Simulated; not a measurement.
# CH₃AlClFO₂: one molecule under many settings, part 2 of 2

Gaussian basis; the settings change from run to run. Earlier steps stand in the parts before.

### 6 r2SCAN50/pcseg-2

This run has D4 dispersion.

Contents of in.yaml:

```yaml
crystal:
  periodic: [false, false, false]
  atoms:
    - {symbol: O, position_ang: [2.305888, -0.475385, 0.733590]}
    - {symbol: C, position_ang: [1.034246, -0.224595, 0.654348]}
    - {symbol: F, position_ang: [0.433319, -0.527700, 1.753427]}
    - {symbol: Cl, position_ang: [-2.042834, -1.608839, -0.419455]}
    - {symbol: O, position_ang: [0.466298, 0.238724, -0.305132]}
    - {symbol: Al, position_ang: [-1.500578, 0.447948, -0.675971]}
    - {symbol: H, position_ang: [2.723466, -0.251599, -0.111014]}
    - {symbol: H, position_ang: [-1.905925, 1.400551, 0.525291]}
    - {symbol: H, position_ang: [-1.425279, 0.954595, -2.172185]}
basis:
  gaussian: {orbitals: pcseg-2}
hamiltonian: {xc: {name: r2SCAN50}, dispersion: d4}
output: {forces: true}
```

Started as:

```bash
$ dft run in.yaml --threads 4 --pin off --events-out ev --progress --plain --max-ram 10444MiB
```

Log (excerpt; [...] marks lines left out):

```text
Functional definition: r2SCAN50
  name "r2SCAN50"
  cite "Bursch, Neugebauer, Ehlert & Grimme, J. Chem. Phys. 156, 134105 (2022) doi:10.1063/5.0086040"
  cite "Furness, Kaplan, Ning, Perdew & Sun, J. Phys. Chem. Lett. 11, 8208 (2020) doi:10.1021/acs.jpclett.0c02405"
  cite "Furness, Kaplan, Ning, Perdew & Sun, J. Phys. Chem. Lett. 11, 9248 (2020) doi:10.1021/acs.jpclett.0c03077"
  parent r2scan
[...]
1463 factors; their error is unknown
[...]
mean field -27015.01420003 eV, -992.7834604166 hartree, gradient 2.9e-5 eV, S^2 0.000000; 0 other end points of the search recorded, 0 dependent functions left out
[...]
reference -27015.01420818 eV, -992.7834607164 hartree; 32, 32 occupied and 198, 198 virtual orbitals, 1463 factors
Total energy: -27015.07954497 eV, -992.7858617991 hartree
Atom 0 at     2.305888    -0.475385     0.733590 Å, force    -0.749521     0.390626    -0.717160 eV/Å
Atom 1 at     1.034246    -0.224595     0.654348 Å, force    -0.050268     0.007276    -0.017866 eV/Å
Atom 2 at     0.433319    -0.527700     1.753427 Å, force     0.490106     0.286510    -0.988601 eV/Å
Atom 3 at    -2.042834    -1.608839    -0.419455 Å, force     0.081351     0.263605    -0.027095 eV/Å
Atom 4 at     0.466298     0.238724    -0.305132 Å, force     0.372427    -0.507609     1.059189 eV/Å
Atom 5 at    -1.500578     0.447948    -0.675971 Å, force     0.124385    -0.059444     0.010705 eV/Å
Atom 6 at     2.723466    -0.251599    -0.111014 Å, force    -0.304057    -0.168100     0.630346 eV/Å
Atom 7 at    -1.905925     1.400551     0.525291 Å, force     0.056277    -0.137896    -0.157409 eV/Å
Atom 8 at    -1.425279     0.954595    -2.172185 Å, force    -0.020700    -0.074967     0.207891 eV/Å
Dipole moment:     1.362264     0.188850     0.173738 e Å
```

Wall time 7 s (4 threads of Arm Neoverse V2, shared host); peak memory 0.69 GiB.

Largest force 1.232 eV/Å, dipole 6.66 D.

### 7 B3LYP5/aug-pcseg-2

in.yaml, as its differences from that of step 6:

```diff
@@ -13,4 +13,4 @@
 basis:
-  gaussian: {orbitals: pcseg-2}
-hamiltonian: {xc: {name: r2SCAN50}, dispersion: d4}
+  gaussian: {orbitals: aug-pcseg-2}
+hamiltonian: {xc: {name: B3LYP5}}
 output: {forces: true}
```

Same command.

Log (excerpt; [...] marks lines left out):

```text
Functional definition: B3LYP5
  name "B3LYP5"
  cite "Stephens, Devlin, Chabalowski & Frisch, J. Phys. Chem. 98, 11623 (1994) doi:10.1021/j100096a001"
  cite "Becke, Phys. Rev. A 38, 3098 (1988) doi:10.1103/PhysRevA.38.3098"
  cite "Lee, Yang & Parr, Phys. Rev. B 37, 785 (1988) doi:10.1103/PhysRevB.37.785"
  cite "Vosko, Wilk & Nusair, Can. J. Phys. 58, 1200 (1980) doi:10.1139/p80-159"
[...]
1645 factors; their error is unknown
[...]
mean field -27017.76238799 eV, -992.8844544615 hartree, gradient 2.3e-5 eV, S^2 0.000000; 0 other end points of the search recorded, 0 dependent functions left out
[...]
reference -27017.76271460 eV, -992.8844664644 hartree; 32, 32 occupied and 321, 321 virtual orbitals, 1645 factors
Total energy: -27017.76271460 eV, -992.8844664644 hartree
Atom 0 at     2.305888    -0.475385     0.733590 Å, force     0.375697    -0.057938    -0.018455 eV/Å
Atom 1 at     1.034246    -0.224595     0.654348 Å, force     0.042135     0.060840    -0.140344 eV/Å
Atom 2 at     0.433319    -0.527700     1.753427 Å, force    -0.239793    -0.115224     0.443224 eV/Å
Atom 3 at    -2.042834    -1.608839    -0.419455 Å, force    -0.077913    -0.160943     0.002048 eV/Å
Atom 4 at     0.466298     0.238724    -0.305132 Å, force    -0.140042     0.114520    -0.217435 eV/Å
Atom 5 at    -1.500578     0.447948    -0.675971 Å, force    -0.027619     0.240525    -0.075243 eV/Å
Atom 6 at     2.723466    -0.251599    -0.111014 Å, force     0.076185    -0.010529    -0.004772 eV/Å
Atom 7 at    -1.905925     1.400551     0.525291 Å, force     0.012239    -0.046870    -0.077196 eV/Å
Atom 8 at    -1.425279     0.954595    -2.172185 Å, force    -0.020889    -0.024380     0.088174 eV/Å
Dipole moment:     1.314760     0.148173     0.180050 e Å
```

It took 12 s on 4 threads of Arm Neoverse V2, shared host; peak memory 1.5 GiB.

Largest force 0.517 eV/Å, dipole 6.41 D.

### 8 rPW86-PBE/aug-cc-pVDZ

Set apart from the defaults: D3(BJ) with three-body dispersion.

in.yaml, as its differences from that of step 7:

```diff
@@ -13,4 +13,4 @@
 basis:
-  gaussian: {orbitals: aug-pcseg-2}
-hamiltonian: {xc: {name: B3LYP5}}
+  gaussian: {orbitals: aug-cc-pVDZ}
+hamiltonian: {xc: {name: rPW86-PBE}, dispersion: d3bjatm}
 output: {forces: true}
```

The command is unchanged.

Log (excerpt; [...] marks lines left out):

```text
Functional definition: rPW86-PBE
  name "rPW86-PBE"
  cite "Murray, Lee & Langreth, J. Chem. Theory Comput. 5, 2754 (2009) doi:10.1021/ct900365q"
  cite "Perdew, Burke & Ernzerhof, Phys. Rev. Lett. 77, 3865 (1996) doi:10.1103/PhysRevLett.77.3865"
  parent pbe
[...]
1595 factors; their error is unknown
[...]
mean field -27051.42051910 eV, -994.1213679654 hartree, gradient 2.7e-5 eV, S^2 0.000000; 0 other end points of the search recorded, 0 dependent functions left out
[...]
reference -27051.42068758 eV, -994.1213741569 hartree; 32, 32 occupied and 141, 141 virtual orbitals, 1595 factors
Total energy: -27051.60565838 eV, -994.1281717084 hartree
Atom 0 at     2.305888    -0.475385     0.733590 Å, force     1.273990    -0.433929     0.592542 eV/Å
Atom 1 at     1.034246    -0.224595     0.654348 Å, force     0.326769     0.019192    -0.172666 eV/Å
Atom 2 at     0.433319    -0.527700     1.753427 Å, force    -0.863475    -0.462928     1.647744 eV/Å
Atom 3 at    -2.042834    -1.608839    -0.419455 Å, force    -0.194196    -0.739016     0.086160 eV/Å
Atom 4 at     0.466298     0.238724    -0.305132 Å, force    -0.538892     0.694169    -1.484310 eV/Å
Atom 5 at    -1.500578     0.447948    -0.675971 Å, force    -0.245102     0.718635    -0.183539 eV/Å
Atom 6 at     2.723466    -0.251599    -0.111014 Å, force     0.254888     0.122457    -0.475095 eV/Å
Atom 7 at    -1.905925     1.400551     0.525291 Å, force    -0.025773     0.061335     0.108340 eV/Å
Atom 8 at    -1.425279     0.954595    -2.172185 Å, force     0.011791     0.020086    -0.119176 eV/Å
Dipole moment:     1.293188     0.147102     0.182294 e Å
```

It took 7.5 s on 4 threads of Arm Neoverse V2, shared host.

Largest force 1.917 eV/Å, dipole 6.31 D.

### 9 SPW92/aug-cc-pVDZ

This run has unrestricted orbitals, coordinates scaled by 0.96, the search for lower states set to off.

Contents of in.yaml:

```yaml
crystal:
  periodic: [false, false, false]
  atoms:
    - {symbol: O, position_ang: [2.213653, -0.456369, 0.704246]}
    - {symbol: C, position_ang: [0.992876, -0.215611, 0.628174]}
    - {symbol: F, position_ang: [0.415986, -0.506592, 1.683290]}
    - {symbol: Cl, position_ang: [-1.961121, -1.544485, -0.402677]}
    - {symbol: O, position_ang: [0.447646, 0.229175, -0.292927]}
    - {symbol: Al, position_ang: [-1.440555, 0.430030, -0.648932]}
    - {symbol: H, position_ang: [2.614527, -0.241535, -0.106573]}
    - {symbol: H, position_ang: [-1.829688, 1.344529, 0.504279]}
    - {symbol: H, position_ang: [-1.368268, 0.916411, -2.085298]}
basis:
  gaussian: {orbitals: aug-cc-pVDZ}
magnetization: {spin_polarized: true, initial_magnetization: 0}
hamiltonian: {xc: {name: SPW92}}
scf: {lower_state_search: off}
```

The command is unchanged.

Log (excerpt; [...] marks lines left out):

```text
Functional definition: SPW92
  name "SPW92"
  cite "Dirac, Proc. Camb. Phil. Soc. 26, 376 (1930) doi:10.1017/S0305004100016108"
  cite "Slater, Phys. Rev. 81, 385 (1951) doi:10.1103/PhysRev.81.385"
  cite "Perdew & Wang, Phys. Rev. B 45, 13244 (1992) doi:10.1103/PhysRevB.45.13244"
[...]
1595 factors; their error is unknown
[...]
mean field -26893.76381452 eV, -988.3275909356 hartree, gradient 2.3e-6 eV, S^2 0.000000; 0 other end points of the search recorded, 0 dependent functions left out
reference -26893.76388853 eV, -988.3275936556 hartree; 32, 32 occupied and 141, 141 virtual orbitals, 1595 factors
Total energy: -26893.76388853 eV, -988.3275936556 hartree
Checks for a lower state left out: stability, starts, cluster_reference, orbital_swaps, neighbouring_geometries, increment
```

Run time: 1.3 s. Hardware: 4 threads of Arm Neoverse V2, shared host.

⟨S²⟩ 0.000.

### 10 revPBE0/def2-mTZVP

Options: density fitting with def2-universal-jkfit, a grid of angular degree 23, D3(BJ) with three-body dispersion.

Contents of in.yaml:

```yaml
crystal:
  periodic: [false, false, false]
  atoms:
    - {symbol: O, position_ang: [2.305888, -0.475385, 0.733590]}
    - {symbol: C, position_ang: [1.034246, -0.224595, 0.654348]}
    - {symbol: F, position_ang: [0.433319, -0.527700, 1.753427]}
    - {symbol: Cl, position_ang: [-2.042834, -1.608839, -0.419455]}
    - {symbol: O, position_ang: [0.466298, 0.238724, -0.305132]}
    - {symbol: Al, position_ang: [-1.500578, 0.447948, -0.675971]}
    - {symbol: H, position_ang: [2.723466, -0.251599, -0.111014]}
    - {symbol: H, position_ang: [-1.905925, 1.400551, 0.525291]}
    - {symbol: H, position_ang: [-1.425279, 0.954595, -2.172185]}
basis:
  gaussian: {orbitals: def2-mTZVP, fitting: {mean_field: def2-universal-jkfit}, final_grid: {core_spheres: 8, valence_spheres: 7, degree: 23}}
hamiltonian: {xc: {name: revPBE0}, dispersion: d3bjatm}
```

Launched as before.

Log:

```text
Functional definition: revPBE0
  name "revPBE0"
  cite "Zhang & Yang, Phys. Rev. Lett. 80, 890 (1998) doi:10.1103/PhysRevLett.80.890"
  cite "Adamo & Barone, J. Chem. Phys. 110, 6158 (1999) doi:10.1063/1.478522"
  cite "Perdew, Burke & Ernzerhof, Phys. Rev. Lett. 77, 3865 (1996) doi:10.1103/PhysRevLett.77.3865"
  parameter a = 0.25
  parameter kappa = 1.245
  parameter beta = 0.06672455060314922
  exchange = (1 - a)*pbe_x(kappa = kappa, mu = beta*pi^2/3) + a*exact_x
  correlation = pbe_c(beta = beta)
616 factors; integrals over basis functions are off by at most 1.6e0 eV
mean field evaluation 1: about -27009.8360 eV, gradient 5.7e1 eV
mean field evaluation 2: about -27004.6606 eV, gradient 8.1e1 eV
mean field evaluation 4: about -27014.7333 eV, gradient 4.5e0 eV
mean field evaluation 8: about -27014.7648 eV, gradient 1.1e-1 eV
mean field -27014.76481722 eV, -992.7742957677 hartree, gradient 5.1e-5 eV, S^2 0.000000; 0 other end points of the search recorded, 0 dependent functions left out
reference -27014.76486106 eV, -992.7742973785 hartree; 32, 32 occupied and 107, 107 virtual orbitals, 616 factors
Total energy: -27015.14852446 eV, -992.7883967484 hartree
```

Wall time 0.9 s (4 threads of Arm Neoverse V2, shared host).

### 11 All runs side by side

```tsv
level	charge	multiplicity	geometry	functions	energy (eV)	time
B97/cc-pVDZ	0	1	relaxed	107	-27014.144	3.2 s
RPBE/aug-pcseg-2	1	2	shaken	353	-27008.763	59 s
wPBEh/pcseg-2	0	1	relaxed	230	-27009.365	4.9 s
r2SCANh/6-31G*	1	2	relaxed	104	-27002.323	7.5 s
r2SCAN50/pcseg-2	0	1	relaxed	230	-27015.080	7 s
B3LYP5/aug-pcseg-2	0	1	relaxed	353	-27017.763	12 s
rPW86-PBE/aug-cc-pVDZ	0	1	relaxed	173	-27051.606	7.5 s
SPW92/aug-cc-pVDZ	0	1	scaled	173	-26893.764	1.3 s
revPBE0/def2-mTZVP	0	1	relaxed	139	-27015.149	0.9 s
```

### 12 What came out

What follows sums up all 2 parts.

| quantity | value |
| --- | --- |
| runs | 9 |
| quickest | revPBE0/def2-mTZVP, 0.9 s |
| slowest | RPBE/aug-pcseg-2, 59 s |
| spread of total energies, same state and geometry | 42.2 eV |
| dipole, same state and geometry | 6.31 to 6.66 D |

What this shows: Run time spans a factor of 66, from revPBE0/def2-mTZVP to RPBE/aug-pcseg-2. The jobs differ in tasks and options as well as level. The totals spread over 42 eV; they can't be compared across methods or bases. At the PBE0-D4/def2-TZVP geometry and in the same state, the sound runs without point charges leave forces up to 1.92 eV/Å (rPW86-PBE/aug-cc-pVDZ). At that geometry and state the dipole changes by 5 % between the lowest and highest value.
